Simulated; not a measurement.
# Rb2CoF4: a trial structure relaxed, part 2 of 2

Aim: relax Rb2CoF4 from this start, structure listed in a database for this formula (I4/mmm, No. 139), and see where it ends.

DFT PBEsol, scalar-relativistic, plane waves, PAW.

## 4. The same system, input altered

File input.yaml:

```yaml
crystal:
  lattice:
    - [-2.0462837514, 2.0462837514, 6.8362390947]
    - [2.0462837514, -2.0462837514, 6.8362390947]
    - [2.0462837514, 2.0462837514, -6.8362390947]
  atoms:
    - { symbol: Rb, position: [0.6452942658, 0.6452942658, 0.0] }
    - { symbol: Rb, position: [0.3547057342, 0.3547057342, 0.0] }
    - { symbol: Co, position: [0.0, 0.0, 0.0], spin: 2.8 }
    - { symbol: F, position: [0.0, 0.5, 0.5] }
    - { symbol: F, position: [0.5, 0.0, 0.5] }
    - { symbol: F, position: [0.8522113185, 0.8522113185, 0.0] }
    - { symbol: F, position: [0.1477886815, 0.1477886815, 0.0] }
basis:
  ecutwfc: 420
  ecutrho_ratio: 0
kpoints:
  mp_grid: { grid: [12, 12, 12] }
hamiltonian:
  xc: pbesol
scf:
  occupations: { method: gaussian, width: 0.1 }
  max_iter: 75
output:
  forces: true
  eigenvalues: true
  stress: true
magnetization:
  spin_polarized: true
```

Started as:

```sh
> dft run input.yaml --threads 1 --pin off --max-ram 2560MiB --backend cpu --events-out ev --progress --plain --runs-dir out
```

The log of the run:

```text
Error: invalid value for `basis.ecutrho_ratio`: must be in [1, 1024]; got 0
```

It took 0.17 s on 1 thread of Arm Neoverse V2, shared host; peak memory 0.078 GiB.

## 5. What went wrong

Nothing was computed: the input was turned down at the start. It says: «invalid value for `basis.ecutrho_ratio`: must be in [1, 1024]; got 0»

Look at the input: basis.ecutrho_ratio is 0. The number typed is not permitted for that setting.

Fix: delete basis.ecutrho_ratio (the default then holds).

## 6. Relaxation repeated

File input.yaml:

```yaml
crystal:
  lattice:
    - [-2.0462837514, 2.0462837514, 6.8362390947]
    - [2.0462837514, -2.0462837514, 6.8362390947]
    - [2.0462837514, 2.0462837514, -6.8362390947]
  atoms:
    - { symbol: Rb, position: [0.6452942658, 0.6452942658, 0.0] }
    - { symbol: Rb, position: [0.3547057342, 0.3547057342, 0.0] }
    - { symbol: Co, position: [0.0, 0.0, 0.0], spin: 2.79 }
    - { symbol: F, position: [0.0, 0.5, 0.5] }
    - { symbol: F, position: [0.5, 0.0, 0.5] }
    - { symbol: F, position: [0.8522113185, 0.8522113185, 0.0] }
    - { symbol: F, position: [0.1477886815, 0.1477886815, 0.0] }
basis:
  ecutwfc: 420
kpoints:
  mp_grid: { grid: [14, 14, 14] }
hamiltonian:
  xc: pbesol
scf:
  occupations: { method: gaussian, width: 0.1 }
output:
  forces: true
  stress: true
  eigenvalues: true
  populations: true
magnetization:
  spin_polarized: true
relax:
  adjacent_minimum: "off"
  f_tol: 0.01
  max_steps: 80
  cell: { stress_tol: 0.05 }
```

Started as:

```sh
> dft run input.yaml --threads 1 --pin off --max-ram 2560MiB --backend cpu --events-out ev --progress --plain --runs-dir out
```

The log of the run:

```text
Warning: RAYON_NUM_THREADS=1 ignored (pool sized by the plan → 1); use --threads N
basis.fft_grid_basis auto: the FFT boxes are laid along the combinations [[1, 0, 1], [0, 1, 1], [0, 0, 1]] of the cell's own vectors, 4.093, 4.093 and 7.424 Å long. The dense box has 30×30×50 points. Along the cell's own vectors, as sized, it would have 50×50×50, 2.78 times as many. Of the 16 symmetry operations that the crystal satisfies within crystal.symmetry.tolerance (time reversal apart; of a slab, those that keep its plane) the dense box along the cell's own vectors carries 16, and the one as laid loses 12 of those. basis.fft_grid_basis: typed keeps the cell's own vectors: state it where this run's energies or levels are differenced outside the engine with another run's, or held beside a run that keeps those vectors.
[... 8 set-up lines as earlier in the session ...]
Crystal: 7 atoms, lattice volume = 114.501 Å³
Basis set: ecut = 420 eV, 2235 PW (Γ), FFT grids on a1+a3, a2+a3, a3, exchange–correlation on 60×60×100 points (8 copies of the dense FFT grid, shifted against one another)
Bands: 40, of which v1, the nominal top of the filled ones, is band 32 counted from 1 (31 counted from 0)
[... 1 set-up line as earlier in the session ...]
Space group: I4/mmm (ITA 139), of the structure as read, at distance tolerance 4.9e-5 Å
Magnetic group: BNS 139.531 (UNI 1191), of the structure as read, at distance tolerance 4.9e-5 Å
k-points: 244 of 2744
[... 10 set-up lines as earlier in the session ...]
Initial density: superposition of atomic densities (chi_scale 0.1, normalization cell, long waves kept (reshape's long-wave potential 0.20 eV rms))
Starting moments: Σ|m| = 2.79 μB on 1 of 7 sites
[... 2 set-up lines as earlier in the session ...]
SCF iter   1: F=—  HF=-14743.219539 eV  |F-HF|=—  |Δ(HF+E_count)|=         —  Δρ=1.66e-1 (↑1.14e-1 ↓1.66e-1)  dr2=6.99e1  dr2_m=1.07e0  M=2.369 μB ∫|m|=2.369 μB  β_m=0.30  ethr=3.10e-3  ⟨swp⟩=7.9  Hψ=87280  notcnv=0  defer=15
Mixer restart at iter 1: flushing history
preconditioner: auto → Kerker (q_TF=auto, 2.470 Å⁻¹)  [metal: Δε(μ)=0.001 eV  Ē_g=12.521 eV  σ=0.100 eV  W_gap=0.01  n_scr=32 (ndim 8)  ℏωp=24.8 eV  f_vac=0.033  D(μ)=7.96/eV (n_scr^D=86)]
spin=Collinear: Kerker preconditioning applied to the charge; magnetization (m = ρ↑ − ρ↓) channel mixes plain (no charge-response kernel on spin).
SCF iter   2: F=—  HF=-14735.509725 eV  |F-HF|=—  |Δ(HF+E_count)|=    7.71e0  Δρ=3.71e-2 (↑3.36e-2 ↓3.71e-2)  dr2=6.38e0  dr2_m=2.18e-1  M=2.909 μB ∫|m|=2.911 μB  β_m=0.33  ethr=3.10e-3  ⟨swp⟩=3.9  Hψ=50870  notcnv=0  defer=1536
SCF iter   3: F=—  HF=-14734.345877 eV  |F-HF|=—  |Δ(HF+E_count)|=    1.16e0  Δρ=2.27e-2 (↑2.09e-2 ↓2.27e-2)  dr2=2.18e0  dr2_m=1.76e-1  M=2.988 μB ∫|m|=2.997 μB  β_m=0.60  ethr=3.10e-3  ⟨swp⟩=2.6  Hψ=33674  notcnv=0  defer=1613
SCF iter   4: F=—  HF=-14733.767984 eV  |F-HF|=—  |Δ(HF+E_count)|=   5.78e-1  Δρ=1.58e-2 (↑1.03e-2 ↓1.58e-2)  dr2=6.68e-1  dr2_m=1.24e-2  M=3.000 μB ∫|m|=3.034 μB  β_m=0.63  ethr=3.10e-3  ⟨swp⟩=3.0  Hψ=37730  notcnv=0  defer=1663
SCF iter   5: F=—  HF=-14733.702748 eV  |F-HF|=—  |Δ(HF+E_count)|=   6.52e-2  Δρ=7.43e-3 (↑4.19e-3 ↓7.43e-3)  dr2=2.52e-1  dr2_m=5.63e-3  M=3.000 μB ∫|m|=3.035 μB  β_m=0.81  ethr=1.06e-3  ⟨swp⟩=2.5  Hψ=28230  notcnv=0  defer=1621
SCF iter   6: F=—  HF=-14733.652273 eV  |F-HF|=—  |Δ(HF+E_count)|=         —  Δρ=2.49e-3 (↑2.32e-3 ↓2.49e-3)  dr2=5.14e-2  dr2_m=2.31e-4  M=3.000 μB ∫|m|=3.030 μB  β_m=0.81  ethr=3.99e-4  ⟨swp⟩=2.9  Hψ=31090  notcnv=0  defer=1603
Mixer restart at iter 6: flushing history
SCF iter   7: F=—  HF=-14733.650545 eV  |F-HF|=—  |Δ(HF+E_count)|=         —  Δρ=1.28e-3 (↑9.33e-4 ↓1.28e-3)  dr2=2.75e-2  dr2_m=2.71e-4  M=3.000 μB ∫|m|=3.031 μB  β_m=0.81  ethr=8.15e-5  ⟨swp⟩=2.3  Hψ=26406  notcnv=0  defer=1513
Mixer restart at iter 7: flushing history
SCF iter   8: F=—  HF=-14733.647166 eV  |F-HF|=—  |Δ(HF+E_count)|=   3.38e-3  Δρ=1.31e-3 (↑8.71e-4 ↓1.31e-3)  dr2=1.67e-2  dr2_m=1.82e-4  M=3.000 μB ∫|m|=3.031 μB  β_m=0.67  ethr=4.36e-5  ⟨swp⟩=1.9  Hψ=20906  notcnv=0  defer=1513
SCF iter   9: F=—  HF=-14733.646050 eV  |F-HF|=—  |Δ(HF+E_count)|=   1.12e-3  Δρ=1.49e-3 (↑1.49e-3 ↓1.34e-3)  dr2=1.12e-2  dr2_m=8.04e-5  M=3.000 μB ∫|m|=3.031 μB  β_m=0.66  ethr=2.66e-5  ⟨swp⟩=2.0  Hψ=35628  notcnv=0  defer=1513
SCF iter  10: F=—  HF=-14733.642628 eV  |F-HF|=—  |Δ(HF+E_count)|=   3.42e-3  Δρ=5.20e-4 (↑3.02e-4 ↓5.20e-4)  dr2=1.41e-3  dr2_m=3.60e-5  M=3.000 μB ∫|m|=3.031 μB  β_m=0.83  ethr=1.78e-5  ⟨swp⟩=2.2  Hψ=27291  notcnv=0  defer=1495
SCF iter  11: F=—  HF=-14733.642937 eV  |F-HF|=—  |Δ(HF+E_count)|=   3.10e-4  Δρ=1.63e-4 (↑1.63e-4 ↓1.29e-4)  dr2=6.70e-5  dr2_m=2.11e-6  M=3.000 μB ∫|m|=3.031 μB  β_m=0.92  ethr=2.24e-6  ⟨swp⟩=2.0  Hψ=34917  notcnv=0  defer=1484
SCF iter  12: F=—  HF=-14733.642818 eV  |F-HF|=—  |Δ(HF+E_count)|=   1.20e-4  Δρ=7.32e-5 (↑5.72e-5 ↓7.32e-5)  dr2=2.87e-5  dr2_m=3.97e-7  M=3.000 μB ∫|m|=3.031 μB  β_m=0.96  ethr=1.06e-7  ⟨swp⟩=2.0  Hψ=35000  notcnv=0  defer=1484
SCF iter  13: F=—  HF=-14733.642860 eV  |F-HF|=—  |Δ(HF+E_count)|=   4.21e-5  Δρ=5.62e-5 (↑5.01e-5 ↓5.62e-5)  dr2=8.56e-6  dr2_m=1.32e-7  M=3.000 μB ∫|m|=3.031 μB  β_m=0.89  ethr=4.55e-8  ⟨swp⟩=2.0  Hψ=31768  notcnv=0  defer=1484
SCF iter  14: F=—  HF=-14733.642866 eV  |F-HF|=—  |Δ(HF+E_count)|=   6.39e-6  Δρ=2.45e-5 (↑1.74e-5 ↓2.45e-5)  dr2=9.68e-7  dr2_m=5.11e-8  M=3.000 μB ∫|m|=3.031 μB  β_m=0.93  ethr=1.36e-8  ⟨swp⟩=2.0  Hψ=31862  notcnv=0  defer=1484
SCF iter  15: F=—  HF=-14733.642867 eV  |F-HF|=—  |Δ(HF+E_count)|=   4.48e-7  Δρ=5.46e-6 (↑3.03e-6 ↓5.46e-6)  dr2=1.36e-7  dr2_m=3.64e-9  M=3.000 μB ∫|m|=3.031 μB  β_m=0.97  ethr=1.54e-9  ⟨swp⟩=2.0  Hψ=34938  notcnv=0  defer=1484
SCF iter  16: F=-14733.642867 eV  HF=-14733.642867 eV  |F-HF|=5.20e-9  |Δ(HF+E_count)|=   1.98e-8  Δρ=2.37e-6 (↑1.67e-6 ↓2.37e-6)  dr2=9.60e-9  dr2_m=3.28e-10  M=3.000 μB ∫|m|=3.031 μB  ethr=1.59e-10  ⟨swp⟩=11.6  Hψ=102239  notcnv=0
SCF 1 converged in 16 iterations: F = -14733.642867 eV  dr2 = 9.60e-9
relax step   1: F+E_penalty+E_count = -14733.64286660 eV  Δ(F+E_penalty+E_count) = +0.000e0 eV  max|allowed force component| = 7.870e-3 eV/Å  Δτ_max = 0.0000 Å  P = +0.002 GPa  Ω = 114.501 Å³  (16 SCF iters, dr2 threshold 1.00e-7 eV, accepted)
Initial density: handed on by an earlier stage of this run
Starting moments: Σ|m| = 2.79 μB on 1 of 7 sites; this step starts from the density that it was given
Initial wavefunctions: pseudopotential atomic-orbital guess (no wavefunctions were taken with the density)
iter 1 solved again at ethr=2.51e-7 eV; its pass at ethr=3.10e-3 eV (dr2=1.58e-4 eV) is discarded
SCF iter   1: F=—  HF=-14733.642867 eV  |F-HF|=—  |Δ(HF+E_count)|=         —  Δρ=2.10e-6 (↑1.87e-6 ↓2.10e-6)  dr2=9.92e-9  dr2_m=1.36e-10  M=3.000 μB ∫|m|=3.031 μB  β_m=0.65  ethr=2.51e-7  ⟨swp⟩=3.3  Hψ=139399  notcnv=0
eigensolver tolerance schedule: the retry pair's looser diagonalisation over-reported the residual by 15947.72 of it (diagonalisation noise at an unbounded share of the residual, at the tolerance the schedule requests for it); recorded, not acted on — ethr = c·dr2/N_el stays at c = 1.0e-1
preconditioner: auto → Kerker (q_TF=auto, 2.270 Å⁻¹)  [metal: Δε(μ)=0.043 eV  Ē_g=15.449 eV  σ=0.100 eV  W_gap=0.23  n_scr=24 (ndim 8)  ℏωp=25.7 eV  f_vac=0.111  D(μ)=5.83/eV (n_scr^D=50)]
spin=Collinear: Kerker preconditioning applied to the charge; magnetization (m = ρ↑ − ρ↓) channel mixes plain (no charge-response kernel on spin).
SCF iter   2: F=—  HF=-14733.642867 eV  |F-HF|=—  |Δ(HF+E_count)|=   6.77e-7  Δρ=9.81e-7 (↑9.81e-7 ↓9.23e-7)  dr2=3.35e-9  dr2_m=1.99e-11  M=3.000 μB ∫|m|=3.031 μB  β_m=0.41  ethr=1.57e-11  ⟨swp⟩=3.7  Hψ=52099  notcnv=0
SCF iter   3: F=—  HF=-14733.642867 eV  |F-HF|=—  |Δ(HF+E_count)|=  5.62e-10  Δρ=4.30e-7 (↑3.69e-7 ↓4.30e-7)  dr2=7.83e-10  dr2_m=1.27e-11  M=3.000 μB ∫|m|=3.031 μB  β_m=0.71  ethr=5.32e-12  ⟨swp⟩=2.0  Hψ=30035  notcnv=0
SCF iter   4: F=—  HF=-14733.642867 eV  |F-HF|=—  |Δ(HF+E_count)|=  3.33e-10  Δρ=3.09e-7 (↑2.60e-7 ↓3.09e-7)  dr2=1.66e-10  dr2_m=1.74e-11  M=3.000 μB ∫|m|=3.031 μB  β_m=0.74  ethr=1.24e-12  ⟨swp⟩=2.0  Hψ=34909  notcnv=0
SCF iter   5: F=—  HF=-14733.642867 eV  |F-HF|=—  |Δ(HF+E_count)|=  4.00e-11  Δρ=1.91e-7 (↑7.86e-8 ↓1.91e-7)  dr2=4.68e-11  dr2_m=7.45e-12  M=3.000 μB ∫|m|=3.031 μB  β_m=0.87  ethr=1.00e-12  ⟨swp⟩=2.0  Hψ=20412  notcnv=0
SCF iter   6: F=-14733.642867 eV  HF=-14733.642867 eV  |F-HF|=1.82e-11  |Δ(HF+E_count)|=  2.36e-11  Δρ=1.91e-7 (↑5.63e-8 ↓1.91e-7)  dr2=2.57e-11  dr2_m=7.52e-12  M=3.000 μB ∫|m|=3.031 μB  ethr=1.00e-12  ⟨swp⟩=3.7  Hψ=68976  notcnv=0
SCF 2 converged in 6 iterations: F = -14733.642867 eV  dr2 = 2.57e-11
relax step   2: F+E_penalty+E_count = -14733.64286660 eV  Δ(F+E_penalty+E_count) = -4.426e-9 eV  max|allowed force component| = 7.860e-3 eV/Å  Δτ_max = 0.0000 Å  P = +0.002 GPa  Ω = 114.501 Å³  stress off target by 1.46e-2 GPa  SCF on the basis re-selected at this cell (its energy is not comparable with the rows above)  (6 SCF iters)
basis re-selected at this cell: Δ(F+E_penalty+E_count) = -4.426e-9 eV, ΔP = -0.000 GPa vs the last step (what re-selecting the basis moved, of the pressure what is left beyond the Pulay correction that the steps carried, after the strain that the cell walked since its last selection, with what the two solves' SCF thresholds leave and, on support functions, any second-order correction that the steps lacked; it is no measure of the basis error at this ecutwfc). This SCF's stress stands 1.46e-2 GPa from its target on what of the cell is left free (relax.cell.stress_tol is 5.00e-2 GPa) and its largest allowed force component is 7.86e-3 eV/Å (relax.f_tol is 1.00e-2 eV/Å): within both
SCF converged after 6 iterations
Magnetization: 3.0000 μB (33.0000 up, 30.0000 down)
Absolute magnetization: 3.0311 μB (∫|ρ↑−ρ↓|, with the PAW one-centre terms)
Spin contamination: 0.0051 ħ² per cell (⟨S²⟩ above its minimum at these occupations)
Per-site moments (μB) at R_I (Å): [(0.00032179578317660055, 1.1669909171479689), (0.00032179578317666023, 1.1669909171479687), (2.5366181500395695, 0.8335129788351847), (0.09184898682433386, 0.8440920474524999), (0.09184898682433479, 0.8440920474524999), (0.05354316573318075, 0.8335129788351849), (0.05354316573318122, 0.8335129788351847)]
Free energy (F): -14733.642867 eV
Harris-Foulkes:  -14733.642867 eV  (|F-HF|=1.82e-11)
Internal energy: -14733.613696 eV  (E = F + TS)
E sigma→0 (E₀):  -14733.628281 eV
Entropy (-TS):   -0.029170 eV (-4.167 meV/atom)
Fermi energy:    6.862502 eV
--- Per-component energies (eV) ---
  E_band       = -657.611178
  E_kinetic    = 1653.364527
  E_local      = -8881.612418  (includes V_loc(G=0)·N_el)
  E_nonlocal   = 1114.533302
  E_hartree    = 3583.088444
  E_xc         = -728.014312
  E_vxc        = -879.032778  (∫ρ·V_xc dr)
  E_paw        = -7399.515102  (= ΣΔE_a)
  E_vpaw       = -831.049295  (= ΣTr[D̂ρ^β])
  E_aug_tail   = 0.008477  (compensation charges beyond the density's cutoff)
  E_ewald      = -4076.072145
  E_core_change = 0.605531  (= ΣΔE_core)
  E_smearing   = -0.029170  (= −TS)
  E_closure    = 0.000000  (closes the sum)
  Σ components = -14733.642867   (vs F -14733.642867, Δ=0.00e0)
--- Forces (eV/Å), atoms counted from 1 ---
  atom   1  Rb     0.00000000     0.00000000     0.00786009
  atom   2  Rb     0.00000000     0.00000000    -0.00786009
  atom   3  Co     0.00000000     0.00000000     0.00000000
  atom   4  F      0.00000000     0.00000000    -0.00000000
  atom   5  F      0.00000000     0.00000000     0.00000000
  atom   6  F      0.00000000     0.00000000    -0.00394265
  atom   7  F      0.00000000     0.00000000     0.00394265
  max |Σ_I F_I| component: 1.52e-18 eV/Å
--- Stress (GPa, compression-positive) ---
        0.010480       0.000000      -0.000000
        0.000000       0.010480       0.000000
        0.000000       0.000000      -0.014597
  P = ⅓ Tr σ = 0.0021 GPa (0.021 kbar)
--- Band table (eV; the first three rows and the last of 488) ---
  k-point 0 ↑: bands = ["-89.6861", "-53.2312", "-53.0506", "-53.0506", "-19.5269", "-19.3909", "-17.0235", "-16.6639", "-16.0010", "-15.9966", "-3.8567", "-3.5509", "-3.5509", "-3.4962", "-3.4962", "-3.4263", "0.4557", "0.4557", "0.9409", "1.0969", "1.9480", "2.1710", "2.1710", "2.3495", "2.3495", "2.5598", "2.7767", "2.7767", "4.0436", "4.2871", "4.5377", "4.5377", "4.9311", "9.1798", "11.9039", "12.6243", "12.7312", "12.9305", "13.9559", "14.2796"]
  k-point 1 ↑: bands = ["-89.6861", "-53.2312", "-53.0507", "-53.0507", "-19.5185", "-19.3883", "-17.0133", "-16.6698", "-16.0044", "-16.0018", "-3.8661", "-3.5781", "-3.5509", "-3.5040", "-3.4771", "-3.4091", "0.3557", "0.4309", "0.9486", "1.0800", "1.8747", "2.0604", "2.1605", "2.2221", "2.4222", "2.6463", "2.6848", "2.7512", "4.1865", "4.3543", "4.5463", "4.5524", "5.0064", "9.3673", "11.9654", "12.6629", "12.8841", "13.0592", "13.9749", "14.2916"]
  k-point 2 ↑: bands = ["-89.6861", "-53.2312", "-53.0508", "-53.0508", "-19.4952", "-19.3815", "-16.9839", "-16.6863", "-16.0150", "-16.0125", "-3.8870", "-3.6532", "-3.5590", "-3.5265", "-3.4468", "-3.3703", "0.1036", "0.3537", "0.9482", "1.0398", "1.7413", "1.7889", "2.0540", "2.1620", "2.5039", "2.5508", "2.7092", "2.7264", "4.5141", "4.5431", "4.5794", "4.5960", "5.1868", "9.8741", "12.1109", "12.7076", "13.2802", "13.4227", "14.0664", "14.3761"]
  k-point 243 ↓: bands = ["-86.5409", "-50.0633", "-50.0183", "-50.0183", "-19.4636", "-19.4495", "-16.8645", "-16.4807", "-15.9066", "-15.8656", "-3.8427", "-3.6408", "-3.6408", "-3.4460", "-3.3934", "-3.3934", "0.6980", "0.6980", "1.4001", "1.5346", "2.0829", "2.2725", "2.2725", "2.4363", "2.5496", "2.5496", "2.8907", "2.8907", "6.2480", "6.6379", "6.6379", "7.6170", "7.9920", "10.4845", "10.9873", "11.5058", "13.0739", "13.5865", "14.3244", "14.3244"]
--- Relaxed structure (1 steps of the walk, 1 accepted, 1 SCFs on fresh bases) ---
  F+E_penalty+E_count = -14733.64286660 eV   max|allowed force component| = 7.860e-3 eV/Å   (the final SCF, on the basis selected at the relaxed cell)
  cell:  # Å, volume = 114.5009 Å³
    - [-2.0462837514, 2.0462837514, 6.8362390947]
    - [2.0462837514, -2.0462837514, 6.8362390947]
    - [2.0462837514, 2.0462837514, -6.8362390947]
  atoms:
    - { symbol: Rb, position: [0.6452942657999999, 0.6452942657999999, 0.0] }
    - { symbol: Rb, position: [0.3547057342, 0.3547057342, 0.0] }
    - { symbol: Co, position: [0.0, 0.0, 0.0] }
    - { symbol: F, position: [0.0, 0.5, 0.5] }
    - { symbol: F, position: [0.5, 0.0, 0.5] }
    - { symbol: F, position: [0.8522113185, 0.8522113185, 0.0] }
    - { symbol: F, position: [0.14778868149999996, 0.14778868149999996, 0.0] }
--- Löwdin populations: 7 sites ---
  site symbol       q [e]    m [muB]
     0     Rb      8.1497     0.0010
     1     Rb      8.1497     0.0010
     2     Co     15.7357     2.6466
     3      F      7.6488     0.1092
     4      F      7.6488     0.1092
     5      F      7.6980     0.0666
     6      F      7.6980     0.0666
  spilling = 0.004307 (of n_electrons = 63.000000)
```

It took 5.7 min on 1 thread of Arm Neoverse V2, shared host; peak memory 1.5 GiB.

Step by step:

```csv
step,energy from step 1 (eV/cell),largest force component (eV/Å),pressure (GPa),volume (Å³)
1,0.0000,0.0079,0.00,114.50
2,0.0000,0.0079,0.00,114.50
```

Step 1 is the start. Step 2 repeats the geometry before it on a plane-wave basis chosen anew for that cell, so its energy need not be comparable with the rows above.

Lengths and angles in the start's conventional setting:

|  | before | after | change |
| --- | --- | --- | --- |
| a (Å) | 4.093 | 4.093 | 0.0 % |
| b (Å) | 4.093 | 4.093 | 0.0 % |
| c (Å) | 13.672 | 13.672 | 0.0 % |
| volume (Å³/atom) | 16.36 | 16.36 | 0.0 % |
| shortest distance (Å) | 2.021 | 2.021 | 0.0 % |
| space group (0.01 Å) | I4/mmm | I4/mmm | same |

Forces and stress were held to the start's 16 operations: a distortion of lower symmetry was not tested.

Per atom:

| atom | moment in the atom's sphere (μB) | Löwdin electrons |
| --- | --- | --- |
| Rb1 | 0.00 | 8.15 |
| Rb2 | 0.00 | 8.15 |
| Co3 | 2.54 | 15.74 |
| F4 | 0.09 | 7.65 |
| F5 | 0.09 | 7.65 |
| F6 | 0.05 | 7.70 |
| F7 | 0.05 | 7.70 |

The Löwdin counts miss 0.27 of the 63 electrons, which the atomic orbitals do not span, so they are no charges.

## 7. Results

The summary covers parts 1 to 2. Changes of volume or cell count from the first structure of part 1.

Formation energies count from the elements, computed with the same settings in runs not shown here.

| quantity | value |
| --- | --- |
| cell (conventional) | a = 4.093 Å, b = 4.093 Å, c = 13.672 Å, α = 90.00°, β = 90.00°, γ = 90.00° |
| space group | I4/mmm (No. 139) |
| volume | 16.36 Å³/atom |
| gap on the mesh | none (metal) |
| formation energy from the elements | -2.297 eV/atom |
| largest moment | 2.54 μB |

What this shows: The space group stayed I4/mmm, and from the first guess the volume went from 17.52 to 16.36 Å³/atom. With -2.30 eV/atom it lies under the elements, which doesn't yet make it stable against other compounds of them. With one magnetic atom in the cell only ferromagnetic order fits, and no U was applied, so an antiferromagnetic state was not tested. Without a U such compounds often come out metallic though many are antiferromagnetic insulators.
